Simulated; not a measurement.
# ZrSiH₃ (doublet): wB97M-V, B2PLYP, RPA-PBE over vertical spin and charge gaps and displaced geometries, def2-SVP

Aim: run ZrSiH₃ (doublet) with these functionals over vertical spin and charge gaps and displaced geometries, and hold them against the top wave-function level at the same points.

Method: def2-SVP, all electrons in the functionals, frozen cores in the correlation of double hybrids and RPA; program: unnamed code, Gaussian basis.

The runs, in order: wB97M-V, B2PLYP, RPA-PBE, at charge 0, doublet; charge 0, quartet; charge 1, singlet; charge 1, triplet; displaced geometry v1; displaced geometry v2.

23 further runs of the same task are left out: 9 that didn't finish, 14 set aside as unsound or not needed.

**1. What is computed**

The geometry is a PBE0/def2-TZVP stationary point (not a proven minimum). No spin-orbit coupling is included. Elements past krypton take def2 core potentials.

5 atoms, charge 0, spin multiplicity 2.

Atoms are counted from 1 here; the program's logs count them from 0.

Bond lengths: Zr1–Si2 2.696 Å, Si2–H3 1.502 Å, Si2–H4 1.499 Å, Si2–H5 1.499 Å. Angles: Zr1–Si2–H3 108.5°, Zr1–Si2–H4 115.3°, Zr1–Si2–H5 115.3°, H3–Si2–H4 105.6°, H3–Si2–H5 105.6°, H4–Si2–H5 105.6°.

No dispersion term is added; wB97M-V holds VV10 nonlocal correlation.

The geometry shown and the zero of energy belong to the point charge 0, doublet. The yardstick, UCCSD(T), and other wave-function levels (R restricted, U unrestricted, valence and pair active spaces) come from earlier runs.

**2. wB97M-V, charge 0, doublet**

Contents of in.yaml:

```yaml
crystal:
  periodic: [false, false, false]
  atoms:
    - {symbol: Zr, position_ang: [0.000228, 0.000000, 0.700135]}
    - {symbol: Si, position_ang: [0.003895, 0.000000, -1.996032]}
    - {symbol: H, position_ang: [-1.420000, 0.000000, -2.475091]}
    - {symbol: H, position_ang: [0.645437, 1.194272, -2.636447]}
    - {symbol: H, position_ang: [0.645437, -1.194272, -2.636447]}
basis:
  gaussian: {orbitals: def2-SVP}
magnetization: {spin_polarized: true, initial_magnetization: 1}
hamiltonian: {xc: {name: wB97M-V}}
output: {orbitals: {seedname: orbitals}}
```

Command:

```
> dft run in.yaml --threads 1 --pin off --events-out ev --progress --plain --max-ram 2393MiB
```

The program printed (excerpt; [...] marks lines left out):

```text
Functional definition: wB97M-V
  name "wB97M-V"
  cite "Mardirossian & Head-Gordon, J. Chem. Phys. 144, 214110 (2016) doi:10.1063/1.4952647"
  cite "Becke, J. Chem. Phys. 107, 8554 (1997) doi:10.1063/1.475007"
  cite "Vydrov & Van Voorhis, J. Chem. Phys. 133, 244103 (2010) doi:10.1063/1.3521275"
  # Of w^i u^j: cxij and so on, Table III.
[...]
  gx(w, u) = 1 - cx + cx01*u + cx10*w
  gss(w, u) = css00 + css04*u^4 + css10*w + css20*w^2 + css43*w^4*u^3
  gos(w, u) = cos00 + cos10*w + (cos20 + cos21*u)*w^2 + (cos60 + cos61*u)*w^6
[...]
      + integral(e_c_pw_mod_opposite_spin*gos(b97_w_opposite, b97_u_opposite)) + vv10(b, c)
652 factors; integrals over basis functions are off by at most 1.1e-3 eV
220 factors; integrals over basis functions are off by at most 4.8e-5 eV
[...]
mean field -9196.58228125 eV, -337.9681651684 hartree, gradient 4.3e-6 eV, S^2 1.365458; 6 other end points of the search recorded, 0 dependent functions left out
reference -9196.58232938 eV, -337.9681669372 hartree; 15, 14 occupied and 49, 50 virtual orbitals, 652 factors
Total energy: -9196.58232938 eV, -337.9681669372 hartree
```

It took 77 s on 1 thread of Arm Neoverse V2, shared host; peak memory 0.35 GiB.

From the report: ⟨S²⟩ of the determinant 1.365 (pure doublet: 0.75). The determinant is far from a pure spin state, so its energy mixes those of several spin states (harmless only where they are near-degenerate, as at dissociation).

**3. wB97M-V, charge 0, quartet**

Changes to in.yaml since step 2:

```diff
@@ -10,4 +10,4 @@
   gaussian: {orbitals: def2-SVP}
-magnetization: {spin_polarized: true, initial_magnetization: 1}
+magnetization: {spin_polarized: true, initial_magnetization: 3}
 hamiltonian: {xc: {name: wB97M-V}}
-output: {orbitals: {seedname: orbitals}}
+output: {forces: true, orbitals: {seedname: orbitals}}
```

Launched as before.

The program printed (excerpt; [...] marks lines left out):

```text
Functional definition: wB97M-V
  name "wB97M-V"
  cite "Mardirossian & Head-Gordon, J. Chem. Phys. 144, 214110 (2016) doi:10.1063/1.4952647"
  cite "Becke, J. Chem. Phys. 107, 8554 (1997) doi:10.1063/1.475007"
  cite "Vydrov & Van Voorhis, J. Chem. Phys. 133, 244103 (2010) doi:10.1063/1.3521275"
  # Of w^i u^j: cxij and so on, Table III.
[...]
  gx(w, u) = 1 - cx + cx01*u + cx10*w
  gss(w, u) = css00 + css04*u^4 + css10*w + css20*w^2 + css43*w^4*u^3
  gos(w, u) = cos00 + cos10*w + (cos20 + cos21*u)*w^2 + (cos60 + cos61*u)*w^6
[...]
      + integral(e_c_pw_mod_opposite_spin*gos(b97_w_opposite, b97_u_opposite)) + vv10(b, c)
652 factors; integrals over basis functions are off by at most 1.1e-3 eV
220 factors; integrals over basis functions are off by at most 4.8e-5 eV
[...]
mean field -9196.73263338 eV, -337.9736905075 hartree, gradient 6.5e-6 eV, S^2 3.754280; 5 other end points of the search recorded, 0 dependent functions left out
[...]
reference -9196.73268143 eV, -337.9736922733 hartree; 16, 13 occupied and 48, 51 virtual orbitals, 652 factors
Total energy: -9196.73268143 eV, -337.9736922733 hartree
Atom 0 at     0.000228     0.000000     0.700135 Å, force     0.029403    -0.000000     0.205759 eV/Å
Atom 1 at     0.003895     0.000000    -1.996032 Å, force    -0.022379     0.000000    -0.060473 eV/Å
Atom 2 at    -1.420000     0.000000    -2.475091 Å, force    -0.010020    -0.000000    -0.085269 eV/Å
Atom 3 at     0.645437     1.194272    -2.636447 Å, force     0.001498     0.019807    -0.030008 eV/Å
Atom 4 at     0.645437    -1.194272    -2.636447 Å, force     0.001498    -0.019807    -0.030008 eV/Å
Dipole moment:     0.001684    -0.000000     0.941343 e Å
```

It took 49 s on 1 thread of Arm Neoverse V2, shared host; peak memory 0.34 GiB.

From the report: ⟨S²⟩ of the determinant 3.754 (pure quartet: 3.75).

From charge 0, doublet: -3.5 kcal/mol.

**4. wB97M-V, charge 1, singlet**

Changes to in.yaml since step 3:

```diff
@@ -10,3 +10,4 @@
   gaussian: {orbitals: def2-SVP}
-magnetization: {spin_polarized: true, initial_magnetization: 3}
+total_charge: 1
+magnetization: {spin_polarized: true, initial_magnetization: 0}
 hamiltonian: {xc: {name: wB97M-V}}
```

The command is unchanged.

The program printed (excerpt; [...] marks lines left out):

```text
Functional definition: wB97M-V
  name "wB97M-V"
  cite "Mardirossian & Head-Gordon, J. Chem. Phys. 144, 214110 (2016) doi:10.1063/1.4952647"
  cite "Becke, J. Chem. Phys. 107, 8554 (1997) doi:10.1063/1.475007"
  cite "Vydrov & Van Voorhis, J. Chem. Phys. 133, 244103 (2010) doi:10.1063/1.3521275"
  # Of w^i u^j: cxij and so on, Table III.
[...]
  gx(w, u) = 1 - cx + cx01*u + cx10*w
  gss(w, u) = css00 + css04*u^4 + css10*w + css20*w^2 + css43*w^4*u^3
  gos(w, u) = cos00 + cos10*w + (cos20 + cos21*u)*w^2 + (cos60 + cos61*u)*w^6
[...]
      + integral(e_c_pw_mod_opposite_spin*gos(b97_w_opposite, b97_u_opposite)) + vv10(b, c)
652 factors; integrals over basis functions are off by at most 1.1e-3 eV
220 factors; integrals over basis functions are off by at most 4.8e-5 eV
[...]
mean field -9190.02365155 eV, -337.7271399727 hartree, gradient 9.1e-9 eV, S^2 0.997847; 9 other end points of the search recorded, 0 dependent functions left out
[...]
reference -9190.02370300 eV, -337.7271418635 hartree; 14, 14 occupied and 50, 50 virtual orbitals, 652 factors
WARN: the results are in doubt because the forces break the atoms' symmetry
Total energy: -9190.02370300 eV, -337.7271418635 hartree
Atom 0 at     0.000228     0.000000     0.700135 Å, force     0.014142     0.020997    -0.009561 eV/Å
Atom 1 at     0.003895     0.000000    -1.996032 Å, force    -0.033836    -0.080899    -1.081601 eV/Å
Atom 2 at    -1.420000     0.000000    -2.475091 Å, force     0.042521     0.014749     0.323266 eV/Å
Atom 3 at     0.645437     1.194272    -2.636447 Å, force    -0.008110     0.008481     0.392584 eV/Å
Atom 4 at     0.645437    -1.194272    -2.636447 Å, force    -0.014716     0.036672     0.375312 eV/Å
Dipole moment:     0.023446    -0.033692     1.208329 e Å
In doubt: the forces break the atoms' symmetry
```

Run time: 7.3 min. Hardware: 1 thread of Arm Neoverse V2, shared host; peak memory 0.35 GiB.

From the report: ⟨S²⟩ of the determinant 0.998 (pure singlet: 0.00). The determinant is far from a pure spin state, so its energy mixes those of several spin states (harmless only where they are near-degenerate, as at dissociation). The program marks this result as in doubt; its last lines say why.

From charge 0, doublet: +151.2 kcal/mol.

**5. wB97M-V, charge 1, triplet**

Changes to in.yaml since step 4:

```diff
@@ -11,4 +11,4 @@
 total_charge: 1
-magnetization: {spin_polarized: true, initial_magnetization: 0}
+magnetization: {spin_polarized: true, initial_magnetization: 2}
 hamiltonian: {xc: {name: wB97M-V}}
-output: {forces: true, orbitals: {seedname: orbitals}}
+output: {orbitals: {seedname: orbitals}}
```

The command is unchanged.

The program printed (excerpt; [...] marks lines left out):

```text
Functional definition: wB97M-V
  name "wB97M-V"
  cite "Mardirossian & Head-Gordon, J. Chem. Phys. 144, 214110 (2016) doi:10.1063/1.4952647"
  cite "Becke, J. Chem. Phys. 107, 8554 (1997) doi:10.1063/1.475007"
  cite "Vydrov & Van Voorhis, J. Chem. Phys. 133, 244103 (2010) doi:10.1063/1.3521275"
  # Of w^i u^j: cxij and so on, Table III.
[...]
  gx(w, u) = 1 - cx + cx01*u + cx10*w
  gss(w, u) = css00 + css04*u^4 + css10*w + css20*w^2 + css43*w^4*u^3
  gos(w, u) = cos00 + cos10*w + (cos20 + cos21*u)*w^2 + (cos60 + cos61*u)*w^6
[...]
      + integral(e_c_pw_mod_opposite_spin*gos(b97_w_opposite, b97_u_opposite)) + vv10(b, c)
652 factors; integrals over basis functions are off by at most 1.1e-3 eV
220 factors; integrals over basis functions are off by at most 4.8e-5 eV
[...]
mean field -9190.25074471 eV, -337.7354854925 hartree, gradient 7.4e-6 eV, S^2 2.007789; 4 other end points of the search recorded, 0 dependent functions left out
reference -9190.25079393 eV, -337.7354873010 hartree; 15, 13 occupied and 49, 51 virtual orbitals, 652 factors
Total energy: -9190.25079393 eV, -337.7354873010 hartree
```

Wall time 91 s (1 thread of Arm Neoverse V2, shared host); peak memory 0.35 GiB.

From the report: ⟨S²⟩ of the determinant 2.008 (pure triplet: 2.00).

From charge 0, doublet: +146.0 kcal/mol.

**6. wB97M-V, displaced geometry v1**

Contents of in.yaml:

```yaml
crystal:
  periodic: [false, false, false]
  atoms:
    - {symbol: Zr, position_ang: [0.001297, 0.003541, 0.703957]}
    - {symbol: Si, position_ang: [0.004131, -0.012602, -2.003363]}
    - {symbol: H, position_ang: [-1.371800, 0.046708, -2.525035]}
    - {symbol: H, position_ang: [0.590860, 1.178166, -2.656589]}
    - {symbol: H, position_ang: [0.548475, -1.194200, -2.708078]}
basis:
  gaussian: {orbitals: def2-SVP}
magnetization: {spin_polarized: true, initial_magnetization: 1}
hamiltonian: {xc: {name: wB97M-V}}
output: {orbitals: {seedname: orbitals}}
```

The command is unchanged.

The program printed (excerpt; [...] marks lines left out):

```text
Functional definition: wB97M-V
  name "wB97M-V"
  cite "Mardirossian & Head-Gordon, J. Chem. Phys. 144, 214110 (2016) doi:10.1063/1.4952647"
  cite "Becke, J. Chem. Phys. 107, 8554 (1997) doi:10.1063/1.475007"
  cite "Vydrov & Van Voorhis, J. Chem. Phys. 133, 244103 (2010) doi:10.1063/1.3521275"
  # Of w^i u^j: cxij and so on, Table III.
[...]
  gx(w, u) = 1 - cx + cx01*u + cx10*w
  gss(w, u) = css00 + css04*u^4 + css10*w + css20*w^2 + css43*w^4*u^3
  gos(w, u) = cos00 + cos10*w + (cos20 + cos21*u)*w^2 + (cos60 + cos61*u)*w^6
[...]
      + integral(e_c_pw_mod_opposite_spin*gos(b97_w_opposite, b97_u_opposite)) + vv10(b, c)
652 factors; integrals over basis functions are off by at most 1.0e-3 eV
220 factors; integrals over basis functions are off by at most 4.8e-5 eV
[...]
mean field -9196.53955352 eV, -337.9665949533 hartree, gradient 9.1e-6 eV, S^2 1.379441; 8 other end points of the search recorded, 0 dependent functions left out
reference -9196.53960123 eV, -337.9665967067 hartree; 15, 14 occupied and 49, 50 virtual orbitals, 652 factors
Total energy: -9196.53960123 eV, -337.9665967067 hartree
```

It took 1.9 min on 1 thread of Arm Neoverse V2, shared host; peak memory 0.35 GiB.

From the report: ⟨S²⟩ of the determinant 1.379 (pure doublet: 0.75). The determinant is far from a pure spin state, so its energy mixes those of several spin states (harmless only where they are near-degenerate, as at dissociation).

From charge 0, doublet: +1.0 kcal/mol.

**7. wB97M-V, displaced geometry v2**

Contents of in.yaml:

```yaml
crystal:
  periodic: [false, false, false]
  atoms:
    - {symbol: Zr, position_ang: [0.039741, -0.000260, 0.697936]}
    - {symbol: Si, position_ang: [-0.121466, 0.008114, -1.986637]}
    - {symbol: H, position_ang: [-1.468741, -0.024310, -2.473876]}
    - {symbol: H, position_ang: [0.679805, 1.114693, -2.617018]}
    - {symbol: H, position_ang: [0.576746, -1.292985, -2.719902]}
basis:
  gaussian: {orbitals: def2-SVP}
magnetization: {spin_polarized: true, initial_magnetization: 1}
hamiltonian: {xc: {name: wB97M-V}}
output: {orbitals: {seedname: orbitals}}
```

Launched as before.

The program printed (excerpt; [...] marks lines left out):

```text
Functional definition: wB97M-V
  name "wB97M-V"
  cite "Mardirossian & Head-Gordon, J. Chem. Phys. 144, 214110 (2016) doi:10.1063/1.4952647"
  cite "Becke, J. Chem. Phys. 107, 8554 (1997) doi:10.1063/1.475007"
  cite "Vydrov & Van Voorhis, J. Chem. Phys. 133, 244103 (2010) doi:10.1063/1.3521275"
  # Of w^i u^j: cxij and so on, Table III.
[...]
  gx(w, u) = 1 - cx + cx01*u + cx10*w
  gss(w, u) = css00 + css04*u^4 + css10*w + css20*w^2 + css43*w^4*u^3
  gos(w, u) = cos00 + cos10*w + (cos20 + cos21*u)*w^2 + (cos60 + cos61*u)*w^6
[...]
      + integral(e_c_pw_mod_opposite_spin*gos(b97_w_opposite, b97_u_opposite)) + vv10(b, c)
652 factors; integrals over basis functions are off by at most 1.1e-3 eV
220 factors; integrals over basis functions are off by at most 4.7e-5 eV
[...]
mean field -9196.36167765 eV, -337.9600581358 hartree, gradient 9.1e-6 eV, S^2 1.371252; 8 other end points of the search recorded, 0 dependent functions left out
reference -9196.36172590 eV, -337.9600599091 hartree; 15, 14 occupied and 49, 50 virtual orbitals, 652 factors
Total energy: -9196.36172590 eV, -337.9600599091 hartree
```

Run time: 1.9 min. Hardware: 1 thread of Arm Neoverse V2, shared host; peak memory 0.35 GiB.

From the report: ⟨S²⟩ of the determinant 1.371 (pure doublet: 0.75). The determinant is far from a pure spin state, so its energy mixes those of several spin states (harmless only where they are near-degenerate, as at dissociation).

From charge 0, doublet: +5.1 kcal/mol.

**8. B2PLYP, charge 0, doublet**

Contents of in.yaml:

```yaml
crystal:
  periodic: [false, false, false]
  atoms:
    - {symbol: Zr, position_ang: [0.000228, 0.000000, 0.700135]}
    - {symbol: Si, position_ang: [0.003895, 0.000000, -1.996032]}
    - {symbol: H, position_ang: [-1.420000, 0.000000, -2.475091]}
    - {symbol: H, position_ang: [0.645437, 1.194272, -2.636447]}
    - {symbol: H, position_ang: [0.645437, -1.194272, -2.636447]}
basis:
  gaussian: {orbitals: def2-SVP}
magnetization: {spin_polarized: true, initial_magnetization: 1}
hamiltonian: {xc: {name: B2PLYP}}
correlation: {electrons: outside_noble_gas}
```

Launched as before.

The program printed (excerpt; [...] marks lines left out):

```text
Functional definition: B2PLYP
  name "B2PLYP"
  cite "Grimme, J. Chem. Phys. 124, 034108 (2006) doi:10.1063/1.2148954"
  cite "Becke, Phys. Rev. A 38, 3098 (1988) doi:10.1103/PhysRevA.38.3098"
  cite "Lee, Yang & Parr, Phys. Rev. B 37, 785 (1988) doi:10.1103/PhysRevB.37.785"
[...]
652 factors; integrals over basis functions are off by at most 1.1e-3 eV
[...]
mean field -9190.33964890 eV, -337.7387526612 hartree, gradient 3.6e-6 eV, S^2 1.582894; 7 other end points of the search recorded, 0 dependent functions left out
9 core orbitals not correlated: weight in the atoms' cores, before any rotation towards them, 0.999 or more for the frozen orbitals, at most 0.000 for the correlated occupied ones
reference -9190.33979919 eV, -337.7387581843 hartree; 6, 5 occupied and 49, 50 virtual orbitals, 652 factors
second order -5.28479329 eV of doubles, -0.00000000 eV of singles
Total energy: -9191.76669338 eV, -337.7911955786 hartree
```

Wall time 24 s (1 thread of Arm Neoverse V2, shared host).

From the report: ⟨S²⟩ of the determinant 1.583 (pure doublet: 0.75). The determinant is far from a pure spin state, so its energy mixes those of several spin states (harmless only where they are near-degenerate, as at dissociation).

**9. B2PLYP, charge 0, quartet**

Changes to in.yaml since step 8:

```diff
@@ -10,3 +10,3 @@
   gaussian: {orbitals: def2-SVP}
-magnetization: {spin_polarized: true, initial_magnetization: 1}
+magnetization: {spin_polarized: true, initial_magnetization: 3}
 hamiltonian: {xc: {name: B2PLYP}}
```

The command is unchanged.

The program printed (excerpt; [...] marks lines left out):

```text
Functional definition: B2PLYP
  name "B2PLYP"
  cite "Grimme, J. Chem. Phys. 124, 034108 (2006) doi:10.1063/1.2148954"
  cite "Becke, Phys. Rev. A 38, 3098 (1988) doi:10.1103/PhysRevA.38.3098"
  cite "Lee, Yang & Parr, Phys. Rev. B 37, 785 (1988) doi:10.1103/PhysRevB.37.785"
[...]
652 factors; integrals over basis functions are off by at most 1.1e-3 eV
[...]
mean field -9190.63500491 eV, -337.7496067944 hartree, gradient 1.9e-6 eV, S^2 3.756558; 6 other end points of the search recorded, 0 dependent functions left out
9 core orbitals not correlated: weight in the atoms' cores, before any rotation towards them, 0.999 or more for the frozen orbitals, at most 0.000 for the correlated occupied ones
reference -9190.63515709 eV, -337.7496123868 hartree; 7, 4 occupied and 48, 51 virtual orbitals, 652 factors
second order -4.96429482 eV of doubles, -0.00000000 eV of singles
Total energy: -9191.97551669 eV, -337.7988696937 hartree
```

Wall time 14 s (1 thread of Arm Neoverse V2, shared host).

From the report: ⟨S²⟩ of the determinant 3.757 (pure quartet: 3.75).

From charge 0, doublet: -4.8 kcal/mol.

**10. B2PLYP, charge 1, singlet**

Changes to in.yaml since step 9:

```diff
@@ -10,3 +10,4 @@
   gaussian: {orbitals: def2-SVP}
-magnetization: {spin_polarized: true, initial_magnetization: 3}
+total_charge: 1
+magnetization: {spin_polarized: true, initial_magnetization: 0}
 hamiltonian: {xc: {name: B2PLYP}}
```

Launched as before.

The program printed (excerpt; [...] marks lines left out):

```text
Functional definition: B2PLYP
  name "B2PLYP"
  cite "Grimme, J. Chem. Phys. 124, 034108 (2006) doi:10.1063/1.2148954"
  cite "Becke, Phys. Rev. A 38, 3098 (1988) doi:10.1103/PhysRevA.38.3098"
  cite "Lee, Yang & Parr, Phys. Rev. B 37, 785 (1988) doi:10.1103/PhysRevB.37.785"
[...]
652 factors; integrals over basis functions are off by at most 1.1e-3 eV
[...]
mean field -9184.06663173 eV, -337.5082235320 hartree, gradient 6.3e-10 eV, S^2 1.002866; 11 other end points of the search recorded, 0 dependent functions left out
9 core orbitals not correlated: weight in the atoms' cores, before any rotation towards them, 1.000 or more for the frozen orbitals, at most 0.000 for the correlated occupied ones
reference -9184.06677845 eV, -337.5082289239 hartree; 5, 5 occupied and 50, 50 virtual orbitals, 652 factors
second order -4.73449706 eV of doubles, -0.00000000 eV of singles
Total energy: -9185.34509265 eV, -337.5552061045 hartree
```

Run time: 2.5 min. Hardware: 1 thread of Arm Neoverse V2, shared host.

From the report: ⟨S²⟩ of the determinant 1.003 (pure singlet: 0.00). The determinant is far from a pure spin state, so its energy mixes those of several spin states (harmless only where they are near-degenerate, as at dissociation).

From charge 0, doublet: +148.1 kcal/mol.

**11. B2PLYP, charge 1, triplet**

Changes to in.yaml since step 10:

```diff
@@ -11,3 +11,3 @@
 total_charge: 1
-magnetization: {spin_polarized: true, initial_magnetization: 0}
+magnetization: {spin_polarized: true, initial_magnetization: 2}
 hamiltonian: {xc: {name: B2PLYP}}
```

Launched as before.

The program printed (excerpt; [...] marks lines left out):

```text
Functional definition: B2PLYP
  name "B2PLYP"
  cite "Grimme, J. Chem. Phys. 124, 034108 (2006) doi:10.1063/1.2148954"
  cite "Becke, Phys. Rev. A 38, 3098 (1988) doi:10.1103/PhysRevA.38.3098"
  cite "Lee, Yang & Parr, Phys. Rev. B 37, 785 (1988) doi:10.1103/PhysRevB.37.785"
[...]
652 factors; integrals over basis functions are off by at most 1.1e-3 eV
[...]
mean field -9184.30788886 eV, -337.5170895683 hartree, gradient 1.2e-9 eV, S^2 2.015063; 6 other end points of the search recorded, 0 dependent functions left out
9 core orbitals not correlated: weight in the atoms' cores, before any rotation towards them, 0.999 or more for the frozen orbitals, at most 0.000 for the correlated occupied ones
reference -9184.30803756 eV, -337.5170950327 hartree; 6, 4 occupied and 49, 51 virtual orbitals, 652 factors
second order -4.62819808 eV of doubles, -0.00000000 eV of singles
Total energy: -9185.55765104 eV, -337.5630174811 hartree
```

It took 1.8 min on 1 thread of Arm Neoverse V2, shared host.

From the report: ⟨S²⟩ of the determinant 2.015 (pure triplet: 2.00).

From charge 0, doublet: +143.2 kcal/mol.

(Part 1 of 2 ends here.)
